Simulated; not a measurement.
**CHBGe (singlet): correlated methods under varied settings**

Aim: run CHBGe (singlet) at one geometry under a spread of methods and options, and see what each costs and gives.

Method: the settings change from run to run; program: unnamed code, Gaussian basis.

19 further runs of the same task are left out: 9 that didn't finish, 10 set aside as unsound or not needed.

## 1. The system

The geometry is a PBE0/def2-TZVP stationary point (not a proven minimum). No spin-orbit coupling is included. The filled d shell of Ge may be among the frozen orbitals whatever the setting's name suggests; the logs give the count.

4 atoms, charge 0, spin multiplicity 1.

Atoms are counted from 1 here; the program's logs count them from 0.

Bond lengths: B1–Ge2 1.925 Å, B1–C3 1.361 Å, Ge2–C3 2.107 Å, C3–H4 1.076 Å. Angles: Ge2–B1–C3 77.7°, B1–Ge2–C3 39.1°, B1–C3–Ge2 63.2°, B1–C3–H4 171.1°, Ge2–C3–H4 125.7°.

## 2. NEVPT2(2,2)/6-31G

File in.yaml:

```yaml
crystal:
  periodic: [false, false, false]
  atoms:
    - {symbol: B, position_ang: [0.000000, -0.922053, -1.185524]}
    - {symbol: Ge, position_ang: [0.000000, 0.057455, 0.472045]}
    - {symbol: C, position_ang: [0.000000, 0.370957, -1.611405]}
    - {symbol: H, position_ang: [0.000000, 1.328811, -2.101887]}
basis:
  gaussian: {orbitals: 6-31G, point_charges: [{charge: 1.00, position_ang: [4.944, -0.652, 0.619]}]}
correlation: {method: sc_nevpt2, electrons: outside_noble_gas, active_space: {window: {electrons: 2, orbitals: 2}, states: [{multiplicity: 1, weights: [0.5, 1]}, {multiplicity: 3, weights: [1]}]}}
accuracy: high
```

Started as:

```console
dft run in.yaml --threads 1 --pin off --events-out ev --progress --plain --max-ram 2393MiB
```

Standard output, cut to the lines that bear on the results:

```text
Functional definition: HF
  name "HF"
  cite "Fock, Z. Phys. 61, 126 (1930) doi:10.1007/BF01340294"
  parent pbe
[...]
974 factors; integrals over basis functions are off by at most 4.5e-9 eV
[...]
mean field -58178.12957355 eV, -2138.0068272752 hartree, gradient 1.5e-8 eV, S^2 0.000000; 0 other end points of the search recorded, 0 dependent functions left out; unrestricted orbitals would lower it
reference -58178.12957355 eV, -2138.0068272752 hartree; 22, 22 occupied and 27, 27 virtual orbitals, 974 factors
state -58177.67392009 eV, -2137.9900823197 hartree
state -58174.81438003 eV, -2137.8849961608 hartree
state -58177.67392009 eV, -2137.9900823197 hartree; corrected -58183.83060531 eV, -2138.2163363284 hartree
state -58174.81438003 eV, -2137.8849961608 hartree; corrected -58180.76441822 eV, -2138.1036560312 hartree
state -58175.69968254 eV, -2137.9175304278 hartree
state -58175.69968254 eV, -2137.9175304278 hartree; corrected -58181.35887876 eV, -2138.1255020528 hartree
state -58178.02811020 eV, -2138.0030985661 hartree
state -58174.57906669 eV, -2137.8763485548 hartree
state -58178.02811020 eV, -2138.0030985661 hartree; corrected -58183.78013248 eV, -2138.2144814860 hartree
state -58174.57906669 eV, -2137.8763485548 hartree; corrected -58180.34510286 eV, -2138.0882464759 hartree
state -58175.73523241 eV, -2137.9188368616 hartree
state -58175.73523241 eV, -2137.9188368616 hartree; corrected -58181.22677078 eV, -2138.1206471743 hartree
state -58177.67392009 eV, -2137.9900823197 hartree; corrected -58183.83060531 eV, -2138.2163363284 hartree
state -58174.81438003 eV, -2137.8849961608 hartree; corrected -58180.76441822 eV, -2138.1036560312 hartree
state -58175.69968254 eV, -2137.9175304278 hartree; corrected -58181.35887876 eV, -2138.1255020528 hartree
state -58177.35818807 eV, -2137.9784793818 hartree
state -58174.99635699 eV, -2137.8916836908 hartree
state -58177.35818807 eV, -2137.9784793818 hartree; corrected -58184.04148888 eV, -2138.2240861564 hartree
state -58174.99635699 eV, -2137.8916836908 hartree; corrected -58179.51182860 eV, -2138.0576242116 hartree
state -58175.49406779 eV, -2137.9099742251 hartree
state -58175.49406779 eV, -2137.9099742251 hartree; corrected -58179.91795641 eV, -2138.0725491332 hartree
state -58177.67392009 eV, -2137.9900823197 hartree; corrected -58183.83060531 eV, -2138.2163363284 hartree
state -58174.81438003 eV, -2137.8849961608 hartree; corrected -58180.76441822 eV, -2138.1036560312 hartree
state -58175.69968254 eV, -2137.9175304278 hartree; corrected -58181.35887876 eV, -2138.1255020528 hartree
[...]
Total energy: -58181.61543986 eV, -2138.1349304993 hartree
```

Wall time 33 s (1 thread of Intel Xeon at 2.50GHz, shared host).

From the report: 4 determinants; active occupations (of the averaged states) 1.21, 0.79.

## 3. BCCD(T) on UHF/cc-pVDZ

File in.yaml:

```yaml
crystal:
  periodic: [false, false, false]
  atoms:
    - {symbol: B, position_ang: [0.000000, -0.922053, -1.185524]}
    - {symbol: Ge, position_ang: [0.000000, 0.057455, 0.472045]}
    - {symbol: C, position_ang: [0.000000, 0.370957, -1.611405]}
    - {symbol: H, position_ang: [0.000000, 1.328811, -2.101887]}
basis:
  gaussian: {orbitals: cc-pVDZ}
magnetization: {spin_polarized: true, initial_magnetization: 0}
hamiltonian: {pseudopotentials: {relativity: none}}
correlation: {method: bccd_t, electrons: outside_noble_gas}
```

The command is unchanged.

Standard output, cut to the lines that bear on the results:

```text
Functional definition: HF
  name "HF"
  cite "Fock, Z. Phys. 61, 126 (1930) doi:10.1007/BF01340294"
  parent pbe
[...]
639 factors; integrals over basis functions are off by at most 8.3e-4 eV
[...]
mean field -58187.44180659 eV, -2138.3490455276 hartree, gradient 3.0e-6 eV, S^2 0.274041; 14 other end points of the search recorded, 0 dependent functions left out
determinant -58187.44180659 eV, -2138.3490455276 hartree, with singles and doubles -58195.73622080 eV, -2138.6538596275 hartree
determinant -58185.29153476 eV, -2138.2700244954 hartree, with singles and doubles -58192.67098480 eV, -2138.5412142823 hartree
determinant -58185.28160552 eV, -2138.2696596024 hartree, with singles and doubles -58192.96942620 eV, -2138.5521818015 hartree
determinant -58185.06218177 eV, -2138.2615959285 hartree, with singles and doubles -58192.29423060 eV, -2138.5273688207 hartree
determinant -58184.68186501 eV, -2138.2476195453 hartree, with singles and doubles -58192.68902603 eV, -2138.5418772854 hartree
determinant -58184.60090541 eV, -2138.2446443348 hartree, with singles and doubles -58191.99874993 eV, -2138.5165101064 hartree
determinant -58184.45542222 eV, -2138.2392979263 hartree, with singles and doubles -58191.92608351 eV, -2138.5138396647 hartree
16 core orbitals not correlated: weight in the atoms' cores, before any rotation towards them, 0.999 or more for the frozen orbitals, at most 0.001 for the correlated occupied ones
reference -58187.44180659 eV, -2138.3490455276 hartree; 6, 6 occupied and 38, 38 virtual orbitals, 639 factors
second order -7.46083770 eV of doubles, -0.00000000 eV of singles
cycle   1  -8.28611279 eV  change    8.3e-3 eV  update   3.1e-2
[...]
cycle  14  -8.29561088 eV  change    1.3e-5 eV  update   7.5e-6
perturbative correction -0.53304786 eV, -0.0195891475 hartree
Total energy: -58196.27046533 eV, -2138.6734927519 hartree
```

Wall time 63 s (1 thread of Intel Xeon at 2.50GHz, shared host).

From the report: ⟨S²⟩ of the determinant 0.274 (pure singlet: 0.00); correlation -8.8287 eV; largest double amplitude 0.10.

## 4. BCCD on UHF/cc-pVDZ

in.yaml, as its differences from that of step 3:

```diff
@@ -10,3 +10,2 @@
 magnetization: {spin_polarized: true, initial_magnetization: 0}
-hamiltonian: {pseudopotentials: {relativity: none}}
-correlation: {method: bccd_t, electrons: outside_noble_gas}
+correlation: {method: bccd, electrons: outside_noble_gas}
```

Same command.

Standard output, cut to the lines that bear on the results:

```text
Functional definition: HF
  name "HF"
  cite "Fock, Z. Phys. 61, 126 (1930) doi:10.1007/BF01340294"
  parent pbe
[...]
639 factors; integrals over basis functions are off by at most 8.3e-4 eV
[...]
mean field -58187.44180659 eV, -2138.3490455276 hartree, gradient 3.0e-6 eV, S^2 0.274041; 14 other end points of the search recorded, 0 dependent functions left out
determinant -58187.44180659 eV, -2138.3490455276 hartree, with singles and doubles -58195.73622080 eV, -2138.6538596275 hartree
determinant -58185.29153476 eV, -2138.2700244954 hartree, with singles and doubles -58192.67098480 eV, -2138.5412142823 hartree
determinant -58185.28160552 eV, -2138.2696596024 hartree, with singles and doubles -58192.96942620 eV, -2138.5521818015 hartree
determinant -58185.06218177 eV, -2138.2615959285 hartree, with singles and doubles -58192.29423060 eV, -2138.5273688207 hartree
determinant -58184.68186501 eV, -2138.2476195453 hartree, with singles and doubles -58192.68902603 eV, -2138.5418772854 hartree
determinant -58184.60090541 eV, -2138.2446443348 hartree, with singles and doubles -58191.99874993 eV, -2138.5165101064 hartree
determinant -58184.45542222 eV, -2138.2392979263 hartree, with singles and doubles -58191.92608351 eV, -2138.5138396647 hartree
16 core orbitals not correlated: weight in the atoms' cores, before any rotation towards them, 0.999 or more for the frozen orbitals, at most 0.001 for the correlated occupied ones
reference -58187.44180659 eV, -2138.3490455276 hartree; 6, 6 occupied and 38, 38 virtual orbitals, 639 factors
second order -7.46083770 eV of doubles, -0.00000000 eV of singles
cycle   1  -8.28611279 eV  change    8.3e-3 eV  update   3.1e-2
[...]
cycle  14  -8.29561088 eV  change    1.3e-5 eV  update   7.5e-6
WARN: the results are in doubt because among natural orbitals full CI differs from the method by -0.097 eV
Total energy: -58195.73741747 eV, -2138.6539036044 hartree
In doubt: among natural orbitals full CI differs from the method by -0.097 eV
```

Wall time 57 s (1 thread of Intel Xeon at 2.50GHz, shared host).

From the report: ⟨S²⟩ of the determinant 0.274 (pure singlet: 0.00); correlation -8.2956 eV; largest double amplitude 0.10. The program marks this result as in doubt; its last lines say why.

## 5. BCCD(T) on UHF/cc-pVDZ

in.yaml, as its differences from that of step 4:

```diff
@@ -10,2 +10,2 @@
 magnetization: {spin_polarized: true, initial_magnetization: 0}
-correlation: {method: bccd, electrons: outside_noble_gas}
+correlation: {method: bccd_t, electrons: outside_noble_gas}
```

Same command.

Standard output, cut to the lines that bear on the results:

```text
Functional definition: HF
  name "HF"
  cite "Fock, Z. Phys. 61, 126 (1930) doi:10.1007/BF01340294"
  parent pbe
[...]
639 factors; integrals over basis functions are off by at most 8.3e-4 eV
[...]
mean field -58187.44180659 eV, -2138.3490455276 hartree, gradient 3.0e-6 eV, S^2 0.274041; 14 other end points of the search recorded, 0 dependent functions left out
determinant -58187.44180659 eV, -2138.3490455276 hartree, with singles and doubles -58195.73622080 eV, -2138.6538596275 hartree
determinant -58185.29153476 eV, -2138.2700244954 hartree, with singles and doubles -58192.67098480 eV, -2138.5412142823 hartree
determinant -58185.28160552 eV, -2138.2696596024 hartree, with singles and doubles -58192.96942620 eV, -2138.5521818015 hartree
determinant -58185.06218177 eV, -2138.2615959285 hartree, with singles and doubles -58192.29423060 eV, -2138.5273688207 hartree
determinant -58184.68186501 eV, -2138.2476195453 hartree, with singles and doubles -58192.68902603 eV, -2138.5418772854 hartree
determinant -58184.60090541 eV, -2138.2446443348 hartree, with singles and doubles -58191.99874993 eV, -2138.5165101064 hartree
determinant -58184.45542222 eV, -2138.2392979263 hartree, with singles and doubles -58191.92608351 eV, -2138.5138396647 hartree
16 core orbitals not correlated: weight in the atoms' cores, before any rotation towards them, 0.999 or more for the frozen orbitals, at most 0.001 for the correlated occupied ones
reference -58187.44180659 eV, -2138.3490455276 hartree; 6, 6 occupied and 38, 38 virtual orbitals, 639 factors
second order -7.46083770 eV of doubles, -0.00000000 eV of singles
cycle   1  -8.28611279 eV  change    8.3e-3 eV  update   3.1e-2
[...]
cycle  14  -8.29561088 eV  change    1.3e-5 eV  update   7.5e-6
perturbative correction -0.53304786 eV, -0.0195891475 hartree
Total energy: -58196.27046533 eV, -2138.6734927519 hartree
```

Run time: 55 s. Hardware: 1 thread of Intel Xeon at 2.50GHz, shared host.

From the report: ⟨S²⟩ of the determinant 0.274 (pure singlet: 0.00); correlation -8.8287 eV; largest double amplitude 0.10.

## 6. The runs in one table

 † marks a result that the program doubts.

```
                                                            level         correlated  functions  energy (eV)  time
NEVPT2(2,2)/6-31G (mean of several states, beside a point charge)  outside noble gas         49  -58181.6154  33 s
                                           BCCD(T) on UHF/cc-pVDZ  outside noble gas         60  -58196.2705  63 s
                                            BCCD on UHF/cc-pVDZ †  outside noble gas         60  -58195.7374  57 s
                                           BCCD(T) on UHF/cc-pVDZ  outside noble gas         60  -58196.2705  55 s
```

## 7. Outcome

| quantity | value |
| --- | --- |
| runs | 4 |
| quickest | NEVPT2(2,2)/6-31G (mean of several states, beside a point charge), 33 s |
| slowest | BCCD(T) on UHF/cc-pVDZ, 63 s |

**Reading.** Total energies in different bases, with other cores or another treatment of relativity can't be set against each other. The times lie within a factor of two.
